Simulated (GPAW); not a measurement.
# KPbO3 (Pm-3m) in GPAW: a series of runs

Aim: see how the results for KPbO3 move with the level of theory and the settings. Levels: r2SCAN, TB-mBJ. Tasks: equation of state, single point.

All numbers are computed with GPAW 26.7.0; they aren't measurements. Logs are shortened: lines on timing, memory, paths and dates and some standing lists are left out, and cuts for length are marked. The log counts tension as positive stress, the text compression.

## 1. Starting point

The structure is cubic, space group Pm-3m (No. 221). The conventional cell has a = 4.361 Å, b = 4.361 Å, c = 4.361 Å, α = 90.00°, β = 90.00°, γ = 90.00°. Pb (site symmetry m-3m) is surrounded by 6 O at 2.18 Å. K (site symmetry m-3m) is surrounded by 12 O at 3.08 Å. Around O (site symmetry 4/mmm) lie 2 Pb at 2.18 Å.

The cell comes from a database or a generator and needn't be the stable form of this composition.

## 2. Equation of state, r2SCAN

The input, run.py:

```python
from ase import Atoms
from ase.eos import EquationOfState
from ase.io import Trajectory
from ase.units import GPa
from gpaw import GPAW, PW

atoms = Atoms(['Pb', 'K', 'O', 'O', 'O'],
              cell=[[4.360784, 0.0, 0.0],
                    [0.0, 4.360784, 0.0],
                    [0.0, 0.0, 4.360784]],
              scaled_positions=[[0.5, 0.5, 0.5],
                                [0.0, 0.0, 0.0],
                                [0.0, 0.5, 0.5],
                                [0.5, 0.0, 0.5],
                                [0.5, 0.5, 0.0]],
              pbc=True)

traj = Trajectory('eos.traj', 'w')
volumes, energies = [], []
for x in [0.94, 0.96, 0.98, 1.0, 1.02, 1.04, 1.06]:
    a = atoms.copy()
    a.set_cell(atoms.cell * x**(1 / 3), scale_atoms=True)
    calc = GPAW(mode=PW(800),
                xc='MGGA_X_R2SCAN+MGGA_C_R2SCAN',
                kpts={'size': (6, 6, 6), 'gamma': True},
                occupations={'name': 'fermi-dirac', 'width': 0.05},
                nbands=35,
                convergence={'density': 1e-05, 'energy': 1e-05},
                maxiter=150,
                txt=f'eos-{x:.2f}.txt')
    a.calc = calc
    energies.append(a.get_potential_energy(force_consistent=True))
    volumes.append(a.get_volume())
    p = -a.get_stress()[:3].mean() / GPa
    calc.write(f'eos-{x:.2f}.gpw')
    traj.write(a)
    print(f'{x:.2f} {volumes[-1]:10.4f} A^3 {energies[-1]:14.6f} eV {p:9.3f} GPa', flush=True)

v0, e0, B = EquationOfState(volumes, energies, eos='birchmurnaghan').fit()
print(f'V0 = {v0:.4f} A^3, E0 = {e0:.6f} eV, B0 = {B / GPa:.2f} GPa')
```

Potentials or basis: GPAW PAW data sets (gpaw-data 1.2.1), pw.

Launch:

```bash
> OMP_NUM_THREADS=1 python run.py
```

Output:

```text
__  _  _
 | _ |_)|_||  |
 |__||  | ||/\| - 26.7.0

Input parameters:
  mode=PW(ecut=800.0),
  convergence={'density': 1e-05, 'energy': 1e-05},
  kpts=MonkhorstPack(size=(6, 6, 6), gamma=True),
  maxiter=150,
  nbands=35,
  occupations=Occupations(name='fermi-dirac', width=0.05),
  xc=XC(name='MGGA_X_R2SCAN+MGGA_C_R2SCAN')

Diagonalizing LCAO Hamiltonian
Converting LCAO to pw mode
    .---------.
   /|         |
  / |         |
 *  |         |
 |O |  Pb     |
 |  .---------.
 | /  O      /
 |/    O    /
 K---------*

Atoms  # Å, Bohr magnetons
|   | symbol |        x |        y |        z |    initial magnetic moments |
|---|--------|----------|----------|----------|-----------------------------|
| 0 |     Pb | 2.135882 | 2.135882 | 2.135882 | ( 0.0000,  0.0000,  0.0000) |
| 1 |      K | 0.000000 | 0.000000 | 0.000000 | ( 0.0000,  0.0000,  0.0000) |
| 2 |      O | 0.000000 | 2.135882 | 2.135882 | ( 0.0000,  0.0000,  0.0000) |
| 3 |      O | 2.135882 | 0.000000 | 2.135882 | ( 0.0000,  0.0000,  0.0000) |
| 4 |      O | 2.135882 | 2.135882 | 0.000000 | ( 0.0000,  0.0000,  0.0000) |

Unit cell  # Å
| periodic |        x |        y |        z |  lengths |    angles |
|----------|----------|----------|----------|----------|-----------|
|      yes | 4.271763 | 0.000000 | 0.000000 | 4.271763 | 90.000000 |
|      yes | 0.000000 | 4.271763 | 0.000000 | 4.271763 | 90.000000 |
|      yes | 0.000000 | 0.000000 | 4.271763 | 4.271763 | 90.000000 |

Number of symmetries: 48
Symmetry operations  # r_c * U_cc + t_c -> r_c
|    | kind |            matrix            |
|----|------|------------------------------|
|  0 |  E   |  1, 0, 0,  0, 1, 0,  0, 0, 1 |
|  1 |  σ   |  1, 0, 0,  0, 1, 0,  0, 0,-1 |
|  2 |  σ   |  1, 0, 0,  0, 0, 1,  0, 1, 0 |
|  3 |  C4  |  1, 0, 0,  0, 0, 1,  0,-1, 0 |
|  4 |  C4  |  1, 0, 0,  0, 0,-1,  0, 1, 0 |
|  5 |  σ   |  1, 0, 0,  0, 0,-1,  0,-1, 0 |
|  6 |  σ   |  1, 0, 0,  0,-1, 0,  0, 0, 1 |
|  7 |  C2  |  1, 0, 0,  0,-1, 0,  0, 0,-1 |
|  8 |  σ   |  0, 1, 0,  1, 0, 0,  0, 0, 1 |
|  9 |  C2  |  0, 1, 0,  1, 0, 0,  0, 0,-1 |
| 10 |  C3  |  0, 1, 0,  0, 0, 1,  1, 0, 0 |
| 11 |  S6  |  0, 1, 0,  0, 0, 1, -1, 0, 0 |
| 12 |  S6  |  0, 1, 0,  0, 0,-1,  1, 0, 0 |
| 13 |  C3  |  0, 1, 0,  0, 0,-1, -1, 0, 0 |
| 14 |  C4  |  0, 1, 0, -1, 0, 0,  0, 0, 1 |
| 15 |  S4  |  0, 1, 0, -1, 0, 0,  0, 0,-1 |
| 16 |  C3  |  0, 0, 1,  1, 0, 0,  0, 1, 0 |
| 17 |  S6  |  0, 0, 1,  1, 0, 0,  0,-1, 0 |
| 18 |  σ   |  0, 0, 1,  0, 1, 0,  1, 0, 0 |
| 19 |  C4  |  0, 0, 1,  0, 1, 0, -1, 0, 0 |
| 20 |  C2  |  0, 0, 1,  0,-1, 0,  1, 0, 0 |
| 21 |  S4  |  0, 0, 1,  0,-1, 0, -1, 0, 0 |
| 22 |  S6  |  0, 0, 1, -1, 0, 0,  0, 1, 0 |
| 23 |  C3  |  0, 0, 1, -1, 0, 0,  0,-1, 0 |
| 24 |  S6  |  0, 0,-1,  1, 0, 0,  0, 1, 0 |
| 25 |  C3  |  0, 0,-1,  1, 0, 0,  0,-1, 0 |
| 26 |  C4  |  0, 0,-1,  0, 1, 0,  1, 0, 0 |
| 27 |  σ   |  0, 0,-1,  0, 1, 0, -1, 0, 0 |
| 28 |  S4  |  0, 0,-1,  0,-1, 0,  1, 0, 0 |
| 29 |  C2  |  0, 0,-1,  0,-1, 0, -1, 0, 0 |
| 30 |  C3  |  0, 0,-1, -1, 0, 0,  0, 1, 0 |
| 31 |  S6  |  0, 0,-1, -1, 0, 0,  0,-1, 0 |
| 32 |  C4  |  0,-1, 0,  1, 0, 0,  0, 0, 1 |
| 33 |  S4  |  0,-1, 0,  1, 0, 0,  0, 0,-1 |
| 34 |  S6  |  0,-1, 0,  0, 0, 1,  1, 0, 0 |
| 35 |  C3  |  0,-1, 0,  0, 0, 1, -1, 0, 0 |
| 36 |  C3  |  0,-1, 0,  0, 0,-1,  1, 0, 0 |
| 37 |  S6  |  0,-1, 0,  0, 0,-1, -1, 0, 0 |
| 38 |  σ   |  0,-1, 0, -1, 0, 0,  0, 0, 1 |
| 39 |  C2  |  0,-1, 0, -1, 0, 0,  0, 0,-1 |
| 40 |  σ   | -1, 0, 0,  0, 1, 0,  0, 0, 1 |
| 41 |  C2  | -1, 0, 0,  0, 1, 0,  0, 0,-1 |
| 42 |  C2  | -1, 0, 0,  0, 0, 1,  0, 1, 0 |
| 43 |  S4  | -1, 0, 0,  0, 0, 1,  0,-1, 0 |
| 44 |  S4  | -1, 0, 0,  0, 0,-1,  0, 1, 0 |
| 45 |  C2  | -1, 0, 0,  0, 0,-1,  0,-1, 0 |
| 46 |  C2  | -1, 0, 0,  0,-1, 0,  0, 0, 1 |
| 47 |  i   | -1, 0, 0,  0,-1, 0,  0, 0,-1 |

BZ-sampling:
  Number of BZ points: 216
  Number of IBZ points: 20

  Monkhorst-Pack size: [6, 6, 6]
  Monkhorst-Pack shift: [0.08333333333333333, 0.08333333333333333, 0.08333333333333333]

K-points  # in reciprocal-cell coordinates
|     |                                coordinates |     weight |
|-----|--------------------------------------------|------------|
|   0 | (  0.00000000,   0.00000000,   0.00000000) | 0.00462963 |
|   1 | (  0.16666667,   0.00000000,   0.00000000) | 0.02777778 |
|   2 | (  0.16666667,   0.16666667,   0.00000000) | 0.05555556 |
|   3 | (  0.16666667,   0.16666667,   0.16666667) | 0.03703704 |
|   4 | (  0.33333333,   0.00000000,   0.00000000) | 0.02777778 |
|   5 | (  0.33333333,   0.16666667,   0.00000000) | 0.11111111 |
|   6 | (  0.33333333,   0.16666667,   0.16666667) | 0.11111111 |
|   7 | (  0.33333333,   0.33333333,   0.00000000) | 0.05555556 |
|   8 | (  0.33333333,   0.33333333,   0.16666667) | 0.11111111 |
|   9 | (  0.33333333,   0.33333333,   0.33333333) | 0.03703704 |
| ... |                                            |            |
|  19 | (  0.50000000,   0.50000000,   0.50000000) | 0.00462963 |

Plane wave coefficients: 4032
Cutoff: 800.0 eV

Spin-components: 1 (collinear spins)
Bands:           35
Projectors:      26
Spin-degeneracy: 2
Datatype:        complex128

Parallelization:
  kpt:    1
  domain: 1
  band:   1

Density:
  Valence electrons: 41.0
  Components: 1
  Grid points: [28 28 28]
  Charge: 0.0  # |e|

Potential:
  Grid points: [28 28 28]

species:
  Pb:
    name:    Lead
    Z:       82.0
    valence: 14
    core:    68
    charge:  0.0  # [|e|]
    compensation charges:
      type: gauss
      rc: 0.38  # [Å]
      lmax: 2
    cutoffs:
      filter: 2.36  # [Å]
      core: 2.43  # [Å]
    projectors
    | kind |    occ | energy [eV] | rcut [Å] |
    |------|--------|-------------|----------|
    |   6s |  2.000 |     -11.969 |    1.259 |
    |   6p |  2.000 |      -3.506 |    1.275 |
    |   5d | 10.000 |     -21.211 |    1.217 |
    |    s |        |      15.243 |    1.259 |
    |    p |        |      23.705 |    1.275 |
    |    d |        |       6.001 |    1.217 |

    Using partial waves for Pb as LCAO basis

  K:
    name:    Potassium
    Z:       19.0
    valence: 9
    core:    10
    charge:  0.0  # [|e|]
    compensation charges:
      type: gauss
      rc: 0.35  # [Å]
      lmax: 2
    cutoffs:
      filter: 1.91  # [Å]
      core: 1.27  # [Å]
    projectors
    | kind |    occ | energy [eV] | rcut [Å] |
    |------|--------|-------------|----------|
    |   3s |  2.000 |     -35.338 |    1.122 |
    |   4s |  1.000 |      -2.319 |    1.122 |
    |   3p |  6.000 |     -18.813 |    1.106 |
    |    p |        |       8.398 |    1.106 |
    |    d |        |       0.000 |    0.937 |

    Using partial waves for K as LCAO basis

  O:
    name:    Oxygen
    Z:       8.0
    valence: 6
    core:    2
    charge:  0.0  # [|e|]
    compensation charges:
      type: gauss
      rc: 0.21  # [Å]
      lmax: 2
    cutoffs:
      filter: 1.17  # [Å]
      core: 0.83  # [Å]
    projectors
    | kind |    occ | energy [eV] | rcut [Å] |
    |------|--------|-------------|----------|
    |   2s |  2.000 |     -23.961 |    0.688 |
    |   2p |  4.000 |      -9.029 |    0.598 |
    |    s |        |       3.251 |    0.688 |
    |    p |        |      18.182 |    0.598 |
    |    d |        |       0.000 |    0.619 |

    Using partial waves for O as LCAO basis

Reference energy: -589779.273486  # eV

eigensolver:
  PPCG
  Converge bands: occupied
  niter=2

density mixing:
  MSR1-Mixer
  Pratt-step length: 0.05
  Maximum mixing coefficient: 0.75
  Old densities: 10
  SVD Regularization: 0.005
  Good broyden scale: 1.0
  Trust region scale: 1.0
  Backstep threshold: 4.0
  History deletion threshold: 6.0
  Fourier metric: weight=20.0, sigma=0.015

occupation numbers:
  Fermi-Dirac:
    width: 0.0500  # eV

poisson solver:
  ecut: 6400.0  # eV

xc functional:
  name: MGGA_X_R2SCAN+MGGA_C_R2SCAN with 2 nearest neighbor stencil

convergence criteria:
[... 6 lines left out ...]
|iter     | |      energy | eigst |  dens |
|---------|-|-------------|-------|-------|
|iter:   1| |  -66.212360 | +0.31 |       |
|iter:   2| |  -51.332368 | -1.14 | -0.99 |
|iter:   3| |  -50.104477 | -0.37 | -1.02 |
|iter:   4| |  -49.658183 | -1.56 | -1.36 |
|iter:   5| |  -49.676349 | -2.98 | -1.78 |
|iter:   6| |  -49.682552 | -3.41 | -2.20 |
|iter:   7| |  -49.682820 | -4.61 | -3.01 |
|iter:   8| |  -49.682818c| -6.43 | -3.66 |
|iter:   9| |  -49.682816c| -6.98 | -4.10 |
|iter:  10| |  -49.682816c| -7.96c| -5.14c|

Converged in 10 steps
Energy contributions relative to reference atoms: (reference = -589779.273486)

Energy contributions:
  Kinetic:          45.296087
  Coulomb:         -39.076338
  Zero:             -0.649968
  External:          0.000000
  Xc:              -55.228574
  Entropy:          -0.048046
  Spinorbit:         0.000000
  ----------------------------
  Free energy:     -49.706839
  Extrapolated:    -49.682816

dipole moment: (-27.605827, -27.605827, -27.605827)  # |e|*Ang

Fermi level: 2.822
Eigenvalues  # (at kpt = [0.000, 0.000, 0.000])
| band index |      eig [eV] | occ [0-2] |
|------------|---------------|-----------|
|          0 |       -25.396 |     2.000 |
|        ... |               |           |
|         14 |        -1.218 |     2.000 |
|         15 |         2.012 |     2.000 |
|         16 |         2.230 |     2.000 |
|         17 |         2.230 |     2.000 |
|         18 |         2.230 |     2.000 |
|         19 |         2.278 |     2.000 |
[... 8 lines left out ...]
|         28 |        16.200 |     0.000 |
|         29 |        16.200 |     0.000 |
|        ... |               |           |
|         34 |        22.064 |     0.000 |

No gap
No difference between direct/indirect transitions

Stress tensor  # eV/Ang^3
|        x |        y |        z |
|----------|----------|----------|
| 0.006459 | 0.000000 | 0.000000 |
| 0.000000 | 0.006459 | 0.000000 |
| 0.000000 | 0.000000 | 0.006459 |

# Writing to eos-0.94.gpw (mode='')
```

Wall time 16 min (1 thread of Arm Neoverse V2, shared host); peak memory 1.5 GiB.

Results:

```yaml
Equilibrium_volume: "15.39 Å³/atom (rough: see the caveat)"
Bulk_modulus: 91 GPa (rough)
```

Energy against volume, from the lowest point:
```csv
volume (Å³/atom),energy (meV/atom)
15.590,0.00
15.922,4.21
16.254,11.64
16.585,22.04
16.917,34.98
17.249,50.11
17.580,67.22
```

Caveat: the minimum lies near or beyond the end of the volumes run; the PAW data sets were made with another functional, which shifts forces and pressure a little.

[end of part 1 of 2]
